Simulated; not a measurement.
# SiO2 (P3_121): cell relaxations under several functionals from a Python script

A script is to give cell relaxations under several functionals; the system is SiO2 (P3_121).

All numbers are computed with an electronic-structure code, driven from Python. The levels of theory stand in the script.

### 1 The system

Symmetry: P3_121, No. 152, trigonal system. Conventional cell: a = 4.916 Å, b = 4.916 Å, c = 5.409 Å, α = 90.00°, β = 90.00°, γ = 120.00°. Si (site symmetry 2) has 4 O at 1.61 Å in its first shell of neighbours. Around O (site symmetry 1) lie 2 Si at 1.61 Å.

The script holds or builds the structure itself.

### 2 The script

The input, lattice_sio2.py:

```python
"""How the lattice of SiO2 depends on the functional."""

import dft
import numpy as np

SETTINGS = {
    "ecut": 450,
    "force_tol": 0.03,
}

def edges_and_angles(cell):
    cell = np.asarray(cell)
    a, b, c = np.linalg.norm(cell, axis=1)
    cosines = cell[1] @ cell[2] / (b * c), cell[0] @ cell[2] / (a * c), cell[0] @ cell[1] / (a * b)
    return (a, b, c, *np.degrees(np.arccos(cosines)))

xtal = (
    dft.Lattice.of((4.9158, 0.0, 0.0), (-2.4579, 4.25721, 0.0), (0.0, 0.0, 5.4091))
    .atom("Si", (0.5303, 0.0, 1 / 3))
    .atom("Si", (0.0, 0.5303, 2 / 3))
    .atom("Si", (0.4697, 0.4697, 0.0))
    .atom("O", (0.1462, 0.4142, 0.881))
    .atom("O", (0.5858, 0.732, 0.21433))
    .atom("O", (0.268, 0.8538, 0.54767))
    .atom("O", (0.4142, 0.1462, 0.119))
    .atom("O", (0.732, 0.5858, 0.78567))
    .atom("O", (0.8538, 0.268, 0.45233))
)

calc = (
    xtal.calculation()
    .basis(SETTINGS["ecut"])
    .kpoints(6)
    .occupations(dft.OccupationsMethod.FIXED)
    .relax(cell=True, force_tolerance=SETTINGS["force_tol"], max_steps=40)
)

levels = [("lda", "none"), ("r2scan", "none"), ("pbe", "d3bj"), ("revpbe", "d3bj")]
print("level            a       b       c    alpha   beta  gamma  V/atom  steps")
for name, dispersion in levels:
    seen = []
    run = calc.functional(name, dispersion=dispersion).session().plan()
    result = run.execute(on_event=lambda e: seen.append(e) if e["event"] == "relax_step" else None)
    cell = result.lattice.cell_ang
    label = name if dispersion == "none" else f"{name}+{dispersion}"
    print("{:13s} {:7.4f} {:7.4f} {:7.4f} {:6.2f} {:6.2f} {:6.2f}".format(label, *edges_and_angles(cell)), f"{abs(np.linalg.det(cell)) / len(result.lattice.sites):7.3f} {len(seen):5d}")
```

### 3 Launch

The run is started by

```bash
$ python lattice_sio2.py
```

The log of the run:

```text
level            a       b       c    alpha   beta  gamma  V/atom  steps
DeckWarning: the atoms were moved onto the symmetric positions of the space group found under crystal.symmetry.tolerance 1.0e-5 (fractional; no operation is sought that the atoms, as they stand in a round, miss by more than twice it, and no atom is moved by [...]
lda            4.8664  4.8664  5.3653  90.00  90.00 120.00  12.226     8
DeckWarning: basis.ecutwfc = 450 eV is below the records' recommended 500 eV, and the density's cutoff is lower with it unless basis.ecutrho_ratio is high enough to keep the records' density cutoff: compare with a run at a higher cutoff
r2scan         4.9278  4.9278  5.4225  90.00  90.00 120.00  12.671     4
pbe+d3bj       4.9172  4.9172  5.4222  90.00  90.00 120.00  12.615     6
revpbe+d3bj    4.8830  4.8830  5.4003  90.00  90.00 120.00  12.390     7
```

(Warnings from the package without file and line, shortened.)

Run time: 4.9 min. Hardware: 1 thread of Arm Neoverse V1, shared host; peak memory 0.66 GiB.

### 4 The engine's runs

One row for each of the 4 runs:

```
run  functional  dispersion  energy (eV/atom)  final volume (Å³/atom)  pressure (GPa)  gap on the mesh (eV)  SCF cycles in all  CPU time (s)
  1         lda        none         -574.2441                   12.23           -0.01                  5.83                 41            82
  2      r2scan        none         -593.3649                   12.67            0.00                  6.59                 20            79
  3         pbe        d3bj         -591.4986                   12.62            0.01                  5.83                 32            60
  4      revpbe        d3bj         -593.2182                   12.39           -0.03                  6.02                 38            71
```

Totals under unlike functionals or potentials can't be compared directly.

### 5 How the relaxation of run 1 went

Step by step:

```
step  energy from step 1 (eV/cell)  largest force component (eV/Å)  pressure (GPa)  volume (Å³)
   1                        0.0000                          0.0448           -0.44       113.20
   2                       -0.0017                          0.0469           -0.20       112.92
   3                       -0.0077                          0.0384            0.31       111.67
   4                       -0.0095                          0.0702           -1.24       111.11
   5                       -0.0139                          0.0035            0.04       110.22
   6                       -0.0100                          0.0035           -0.05       110.22
   7                       -0.0103                          0.0006            0.00       110.04
   8                       -0.0100                          0.0006           -0.01       110.04
```

Step 1 is the start. Steps 6, 8 each repeat the geometry before them on a plane-wave basis chosen anew, so the energy can jump there without any move.

|  | before | after | change |
| --- | --- | --- | --- |
| a (Å) | 4.916 | 4.866 | -1.0 % |
| b (Å) | 4.916 | 4.866 | -1.0 % |
| c (Å) | 5.409 | 5.365 | -0.8 % |
| volume (Å³/atom) | 12.58 | 12.23 | -2.8 % |
| shortest distance (Å) | 1.607 | 1.608 | 0.0 % |
| space group (0.01 Å) | P3_121 | P3_121 | same |

Forces and stress were held to the start's 6 operations: a distortion of lower symmetry was not tested.

### 6 How the relaxation of run 4 went

The steps of the relaxation:

| step | E - E(step 1) (eV/cell) | largest force component (eV/Å) | pressure (GPa) | volume (Å³) |
| --- | --- | --- | --- | --- |
| 1 | 0.0000 | 0.4408 | 5.58 | 113.20 |
| 2 | -0.0416 | 0.2986 | 3.02 | 114.41 |
| 3 | -0.0670 | 0.0977 | -0.20 | 115.67 |
| 4 | -0.0847 | 0.0805 | 0.14 | 113.71 |
| 5 | -0.0953 | 0.0054 | 0.05 | 111.30 |
| 6 | -0.0952 | 0.0011 | 0.00 | 111.51 |
| 7 | -0.0941 | 0.0011 | -0.03 | 111.51 |

Step 1 is the start. Step 7 repeats the geometry before it on a plane-wave basis chosen anew for that cell, so its energy need not be comparable with the rows above.

|  | before | after | change |
| --- | --- | --- | --- |
| a (Å) | 4.916 | 4.883 | -0.7 % |
| b (Å) | 4.916 | 4.883 | -0.7 % |
| c (Å) | 5.409 | 5.400 | -0.2 % |
| volume (Å³/atom) | 12.58 | 12.39 | -1.5 % |
| shortest distance (Å) | 1.607 | 1.627 | +1.2 % |
| space group (0.01 Å) | P3_121 | P3_121 | same |

The run keeps the 6 symmetry operations of the start, so it could not have lowered the symmetry.

### 7 What came out

| quantity | value |
| --- | --- |
| runs compared | 4 |
| SiO2 (run 1): relaxed volume, space group | 12.23 Å³/atom, P3_121 |
| SiO2 (run 2): relaxed volume, space group | 12.67 Å³/atom, P3_121 |
| SiO2 (run 3): relaxed volume, space group | 12.62 Å³/atom, P3_121 |
| SiO2 (run 4): relaxed volume, space group | 12.39 Å³/atom, P3_121 |

In words: Run 2 has a cutoff under the recommended one, so what rests on it isn't a property of the system. From smallest to largest: LDA (12.23 Å³ an atom, -2.8 % against the start), revPBE+D3BJ (12.39 Å³ an atom, -1.5 % against the start), PBE+D3BJ (12.62 Å³ an atom, +0.3 % against the start) and r2SCAN (12.67 Å³ an atom, +0.7 % against the start). The spread is 3.6 % in volume. In run 1, the volume shrank by 2.8 % over 5 moves, and the space group stayed P3_121. In run 4, over 5 moves the cell shrank by 1.5 % in volume, and the space group stayed P3_121. The cutoff lies under the one recommended for these potentials in some of the runs.
